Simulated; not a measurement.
# NiI2: the structure under pressure

The task, for NiI2: follow the structure under pressure.

The COD entry's cell or inner coordinates are ideal or old and differ from later refinements, so a difference from it is no clean test against experiment.

Method: DFT PBE+U+D3(BJ), scalar-relativistic, plane waves, PAW.

**The experiment to reproduce.**

From “Effects of Pressure on the Electronic and Magnetic Properties of Bulk NiI2”, 2023, arxiv:2306.04729, for a bulk crystal of NiI2 at 300 K: lattice constant a 3.922 Å; lattice constant c 19.808 Å.

The runs below are set against these values where they give the same quantity.

**1. The starting structure**

Symmetry: R-3m, No. 166, trigonal system. Conventional cell: a = 3.922 Å, b = 3.922 Å, c = 19.808 Å, α = 90.00°, β = 90.00°, γ = 120.00°. Around Ni (site symmetry -3m) lie 6 I at 2.74 Å. I (site symmetry 3m) has 3 Ni at 2.74 Å as nearest neighbours.

Coordinates:

```
CELL_PARAMETERS angstrom
3.92200 0.00000 0.00000
-1.96100 3.39655 0.00000
0.00000 2.26437 13.20533
ATOMIC_POSITIONS crystal
Ni 0.00000 0.00000 0.00000
Ni 0.50000 0.00000 0.50000
I 0.37250 0.74500 0.88250
I 0.87250 0.74500 0.38250
I 0.12750 0.25500 0.61750
I 0.62750 0.25500 0.11750
```

The structure rests on an entry of the Crystallography Open Database; cell or positions may have been set otherwise for this series.

**2. Relaxing cell and atoms: NiI2, moments +−**

input.yaml reads:

```yaml
crystal:
  lattice:
    - [3.922, 0.0, 0.0]
    - [-1.961, 3.3965516336, 0.0]
    - [0.0, 2.2643677558, 13.2053333333]
  atoms:
    - { symbol: Ni, position: [0.0, 0.0, 0.0], spin: 2.0 }
    - { symbol: Ni, position: [0.5, 0.0, 0.5], spin: -2.0 }
    - { symbol: I, position: [0.3725, 0.745, 0.8825] }
    - { symbol: I, position: [0.8725, 0.745, 0.3825] }
    - { symbol: I, position: [0.1275, 0.255, 0.6175] }
    - { symbol: I, position: [0.6275, 0.255, 0.1175] }
magnetization:
  spin_polarized: true
scf:
  occupations: { method: gaussian, width: 0.02 }
output:
  forces: true
  stress: true
  populations: true
  write_density: true
  write_potential: true
  elf: true
  volumetric_format: npy
hamiltonian:
  dispersion: d3bj
  hubbard: { sites: [{ species: Ni, l: d, u_eff: 3.0 }] }
  xc: pbe
relax:
  f_tol: 0.01
  cell: { stress_tol: 0.05, p_target: 0 }
kpoints:
  mp_grid: { grid: [9, 9, 3] }
```

Launch:

```console
dft run input.yaml --threads 4 --pin off --max-ram 10240MiB --backend cpu --events-out ev --progress --plain --runs-dir out
```

Standard output:

```text
Warning: crystal.symmetry: narrowed to the stabiliser of the k-point mesh — unitary ops 12 → 4, anti-unitary 12 → 4; excluded 16 operations that carry a point of the 9×9×3 mesh (shift [0, 0, 0]) off the mesh (the run samples exactly the mesh kpoints.mp_grid names, as under crystal.symmetry.detect: false, and its converged state has the mesh's symmetry, not the crystal's; ε∞, the Born charges and the force constants of a linear response (`dielectric:` by the response, `phonons.method: dfpt`) are averaged over those of the crystal's operations that the state keeps within a tolerance, where `mesh_tensors`, `unaveraged_element` or `gamma_mean_max_change_ev_ang2` stands beside them; a row that `dielectric.field_direction` solves alone is averaged likewise, with nothing beside; a Γ-centred mesh of equal divisions is mapped onto itself by every operation and keeps the whole group, as does a half-shifted one under kpoints.further_shifts: images)
Warning: RAYON_NUM_THREADS=4 ignored (pool sized by the plan → 4); use --threads N
Ni: projections on atomic orbitals take those of the free atom [Ne] 3s2 3p6 3d8 4s2, of charge +0.00 (hamiltonian.pseudopotentials.projection_atoms); the dataset's partial waves leave at most 1.6e-6 of an orbital's norm unspanned inside its sphere
I: projections on atomic orbitals take those of the free atom [Kr] 4d10 5s2 5p5, of charge +0.00 (hamiltonian.pseudopotentials.projection_atoms); the dataset's partial waves leave at most 9.4e-6 of an orbital's norm unspanned inside its sphere
Engine: dft, x86_64-unknown-linux-gnu
Pseudopotentials: kind: paw
Pseudopotential: Ni, paw, valence charge 18, recommended cutoff 420 eV (normal), Ni.paw
Pseudopotential: I, paw, valence charge 17, recommended cutoff 420 eV (normal), I.paw
Functional definition: PBE
  parameter kappa = 0.804
  parameter beta = 0.06672455060314922
  exchange = pbe_x(kappa = kappa, mu = beta*pi^2/3)
  correlation = pbe_c(beta = beta)
Crystal: 6 atoms, lattice volume = 175.912 Å³
Basis set: ecut = 420 eV, 3483 PW (Γ), exchange–correlation on 54×54×180 points (8 copies of the dense FFT grid, shifted against one another)
Bands: 65, of which v1, the nominal top of the filled ones, is band 52 counted from 1 (51 counted from 0)
Symmetry: 4 space group operations
k-points: 70 of 243
Non-local potential: Ni, projectors of the file, l = 0: 3, l = 1: 2, l = 2: 3, l = 3: 1
Non-local potential: I, projectors of the file, l = 0: 2, l = 1: 2, l = 2: 2, l = 3: 2
PAW form: soft (Blöchl's): semilocal exchange-correlation on the pseudo side does not see the compensation charge
PAW one-centre angular grid: Ni, 590 points (default); XC on 64 Gauss nodes
PAW one-centre angular grid: I, 590 points (default); XC on 64 Gauss nodes
Initial density: superposition of atomic densities (chi_scale 0.1, normalization cell, long waves kept (reshape's long-wave potential 0.10 eV rms))
Starting moments: Σ|m| = 4 μB on 2 of 6 sites
Initial wavefunctions: pseudopotential atomic-orbital guess
Functional: x = pbe(κ = 0.804, μ = 0.2195149727645171), c = pbe(β = 0.06672455060314922)
the translation (0.5, 0, 0.5) carries every atom to within crystal.symmetry.tolerance of an atom of its element with the starting moment reversed, but both spin channels are solved: the dense FFT box has an odd point count along it
SCF iter   1: F=—  HF=-41744.344836 eV  |F-HF|=—  |Δ(HF+E_count)|=         —  Δρ=1.44e-1 (↑1.44e-1 ↓1.44e-1)  dr2=9.33e1  dr2_m=1.39e1  M=-0.000 μB ∫|m|=0.681 μB  β_m=0.30  ethr=3.10e-3  ⟨swp⟩=7.4  Hψ=36563  notcnv=0  defer=85
preconditioner: auto → Kerker (q_TF=auto, 2.499 Å⁻¹)  [metal: Δε(μ)=0.007 eV  Ē_g=11.240 eV  σ=0.020 eV  W_gap=0.21  n_scr=52 (ndim 8)  ℏωp=19.4 eV  f_vac=0.089  D(μ)=7.55/eV (n_scr^D=64)]
spin=Collinear: Kerker preconditioning applied to the charge; magnetization (m = ρ↑ − ρ↓) channel mixes plain (no charge-response kernel on spin).
[... 108 lines left out ...]
[... 2 lines left out ...]
spin=Collinear: Kerker preconditioning applied to the charge; magnetization (m = ρ↑ − ρ↓) channel mixes plain (no charge-response kernel on spin).
[... 8 lines left out ...]
spin-set hold released at iteration 8 (site moments contracting): the magnetisation degrees of freedom join the quasi-Newton model from the next iteration; the mixer history was flushed
[... 15 lines left out ...]
SCF 1 converged in 22 iterations: F = -41732.265732 eV  dr2 = 1.39e-9
a single-point calculation of the run's input, under the relaxation's own `scf.mixing.negative_modes` where the relaxation goes by `scf.lower_state_search: light` itself or types `scf.max_iter`, was made at the relaxed geometry, from the atoms, in 22 SCF iterations in all. It converged +0.0 meV from the relaxation's final energy, with moments (1.35, -1.35, 0.18, -0.18, -0.18, 0.18 Bohr magnetons, atom by atom), which does not count as lower, and the relaxation's result stands. No further magnetic order was relaxed to its end, and one can end lower (see `relax.adjacent_minimum`).
SCF converged after 9 iterations
Magnetization: 0.0000 μB (52.0000 up, 52.0000 down)
Absolute magnetization: 3.9894 μB (∫|ρ↑−ρ↓|, with the PAW one-centre terms)
Spin contamination: 1.9646 ħ² per cell (⟨S²⟩ above its minimum at these occupations)
Per-site moments (μB) at R_I (Å): [(1.3479875001103918, 1.1276438391827026), (-1.3479895274783085, 1.1276443347222638), (0.18288361818272902, 1.1276438391827026), (-0.1828831522477865, 1.1276443347222638), (-0.18288315224778665, 1.1276443347222642), (0.1828836181827283, 1.1276438391827026)]
Free energy (F): -41732.265732 eV
Harris-Foulkes:  -41732.265732 eV  (|F-HF|=2.91e-11)
Internal energy: -41732.265732 eV  (E = F + TS)
E sigma→0 (E₀):  -41732.265732 eV
Fermi energy:    8.635434 eV
--- Per-component energies (eV) ---
  E_band       = -2318.112390
  E_kinetic    = 1313.854978
  E_local      = -18454.317394  (includes V_loc(G=0)·N_el)
  E_nonlocal   = 923.837588
  E_hartree    = 8690.885477
  E_xc         = -677.265647
  E_vxc        = -726.967005  (∫ρ·V_xc dr)
  E_hubbard    = 1.538421  (on-site DFT+U / exact-exchange correction)
  E_vhub       = -22.803048  (the Hubbard potential's part of the band-sum identity)
  E_paw        = -22534.713577  (= ΣΔE_a)
  E_vpaw       = -2733.489283  (= ΣTr[D̂ρ^β])
  E_aug_tail   = 0.000942  (compensation charges beyond the density's cutoff)
  E_ewald      = -10993.942376
  E_disp       = -2.144143  (pairwise vdW)
  E_smearing   = -0.000000  (= −TS)
  E_closure    = 0.000000  (closes the sum)
  Σ components = -41732.265732   (vs F -41732.265732, Δ=0.00e0)
--- Forces (eV/Å), atoms counted from 1 ---
  atom   1  Ni     0.00000000     0.00000000     0.00000000
  atom   2  Ni     0.00000000     0.00000000     0.00000000
  atom   3  I      0.00000000     0.00000033    -0.00053237
  atom   4  I      0.00000000     0.00000035    -0.00051888
  atom   5  I      0.00000000    -0.00000035     0.00051888
  atom   6  I      0.00000000    -0.00000033     0.00053237
  max |Σ_I F_I| component: 1.08e-19 eV/Å
--- Stress (GPa, compression-positive) ---
       -0.009621      -0.000000      -0.000000
       -0.000000      -0.009633      -0.000006
       -0.000000      -0.000006      -0.013659
  P = ⅓ Tr σ = -0.0110 GPa (-0.110 kbar)
--- Band table (eV; the first three rows and the last of 140) ---
[... 4 lines left out ...]
--- Relaxed structure (4 steps of the walk, 3 accepted, 1 SCFs on fresh bases) ---
  F+E_penalty+E_count = -41732.26573194 eV   max|allowed force component| = 5.324e-4 eV/Å   (the final SCF, on the basis selected at the relaxed cell)
  cell:  # Å, volume = 171.4267 Å³
    - [3.9197146707399795, -4.044246361760159e-33, -6.20117775469891e-33]
    - [-1.9598573353699897, 3.394572268736817, -5.567758318890453e-7]
    - [-2.0451945034730683e-32, 2.2630460145545883, 12.883647907109188]
  atoms:
    - { symbol: Ni, position: [-1.459485317062459e-20, -2.9189706341251785e-20, 4.378845607787727e-20] }
    - { symbol: Ni, position: [0.5, -5.551115123125783e-17, 0.5] }
    - { symbol: I, position: [0.3730089356380273, 0.7460178712760546, 0.8809729425382729] }
    - { symbol: I, position: [0.8730089903332897, 0.7460179806665794, 0.3809727755739113] }
    - { symbol: I, position: [0.1269910096667101, 0.2539820193334202, 0.6190272244260888] }
    - { symbol: I, position: [0.6269910643619725, 0.2539821287239451, 0.11902705746172706] }
--- Löwdin populations: 6 sites ---
  site symbol       q [e]    m [muB]
     0     Ni     17.2889     1.2928
     1     Ni     17.2889    -1.2928
     2      I     17.2406     0.3320
     3      I     17.2406    -0.3320
     4      I     17.2406    -0.3320
     5      I     17.2406     0.3320
  spilling = 0.004422 (of n_electrons = 104.000000)
```

Wall time 2.1 min (4 threads of Intel Xeon 6975P-C (Granite Rapids), shared host); peak memory 2.1 GiB.

The steps of the relaxation:

| step | E - E(step 1) (eV/cell) | largest force component (eV/Å) | pressure (GPa) | volume (Å³) |
| --- | --- | --- | --- | --- |
| 1 | 0.0000 | 0.0718 | -0.55 | 175.91 |
| 2 | -0.0092 | 0.0642 | 0.08 | 172.50 |
| 3 | -0.0094 | 0.0451 | 0.18 | 169.25 |
| 4 | -0.0112 | 0.0006 | -0.01 | 171.43 |
| 5 | -0.0103 | 0.0005 | -0.01 | 171.43 |
| 5 | -0.0103 | 0.0005 | -0.01 | 171.43 |

Step 1 is the start. Step 5 repeats the geometry before it on a plane-wave basis chosen anew for that cell, so its energy need not be comparable with the rows above. Step 3 was tried and not accepted.

«Before» is this run's own start.

|  | before | after | change |
| --- | --- | --- | --- |
| a (Å) | 3.922 | 3.920 | -0.1 % |
| b (Å) | 3.922 | 3.920 | -0.1 % |
| c (Å) | 13.398 | 13.081 | -2.4 % |
| α (°) | 81.58 | 81.38 | -0.2 % |
| volume (Å³/atom) | 29.32 | 28.57 | -2.5 % |
| shortest distance (Å) | 2.745 | 2.734 | -0.4 % |
| space group (0.01 Å) | R-3m | R-3m | same |

By site:

```tsv
atom	moment in the atom's sphere (μB)	Löwdin electrons
Ni1	1.35	17.29
Ni2	-1.35	17.29
I3	0.18	17.24
I4	-0.18	17.24
I5	-0.18	17.24
I6	0.18	17.24
```

The Löwdin counts miss 0.46 of the 104 electrons, which the atomic orbitals do not span, so they are no charges.

Density in a lattice plane of the grid's cell (edges 3.92 and 13.08 Å, at 0.254 of the third edge), which holds I.

Values in e/Å³, 12 rows by 6 columns:
```
0.17 0.22 0.12 0.06 0.06 0.08
0.05 0.05 0.05 0.06 0.07 0.05
0.06 0.08 0.05 0.02 0.02 0.03
1.19 2.81 0.64 0.11 0.05 0.27
2.40 7.18 0.86 0.19 0.12 0.39
0.14 0.13 0.15 0.37 0.62 0.21
0.06 0.06 0.08 0.17 0.22 0.12
0.06 0.07 0.05 0.05 0.05 0.05
0.02 0.02 0.03 0.06 0.08 0.05
0.11 0.05 0.27 1.19 2.81 0.64
0.19 0.12 0.39 2.40 7.18 0.86
0.37 0.62 0.21 0.14 0.13 0.15
```
Columns run along the first of these edges and rows up along the second, over one cell in 6 and 12 even steps from the bottom left corner. Atoms in the plane (fractional): I at (0.13, 0.62), I at (0.63, 0.12).

ELF in the same plane.

Ten even steps from ' ' (0.02) to '@' (0.76):
```
........      ..
::--::..........
..::..  ..--..  
        ..::..  
--==--          
@@@@@@@@::  ::@@
**--**%%**  **@@
++--==%%**..**%%
%%##%%%%::..::%%
--==--....::....
      ..........
........::--::..
..--..  ..::..  
..::..          
        --==--  
::  ::@@@@@@@@@@
**  **@@**--**%%
**..**%%++--==%%
::..::%%%%##%%%%
..::....--==--..
```
Columns run along the first of these edges and rows up along the second, over one cell in 8 and 20 even steps from the bottom left corner. Atoms in the plane (fractional): I at (0.13, 0.62), I at (0.63, 0.12).

Both are smooth fields of the valence electrons: close to the nuclei they are not physical.

Spin density (up less down) in a lattice plane of the grid's cell (edges 3.92 and 13.08 Å, at 0.254 of the third edge), which holds I.

Ten even steps from '0' (-0.05 e/Å³) to '9' (0.05 e/Å³):
```
59544444
44455555
55555555
55555555
44445544
33334443
32324442
25324542
20255555
44454245
55554045
44445554
44444444
44444444
44555555
55566666
55576767
54577467
44447974
57545554
```
Columns run along the first of these edges and rows up along the second, over one cell in 8 and 20 even steps from the bottom left corner. Atoms in the plane (fractional): I at (0.13, 0.62), I at (0.63, 0.12).

The highest ELF values outside the cores: 0.79 beside I, off the lines to its neighbours, 1.3 Å from I; 0.73 on the I–Ni line, 1.2 Å from I.

(Part 1 of 4 ends here.)
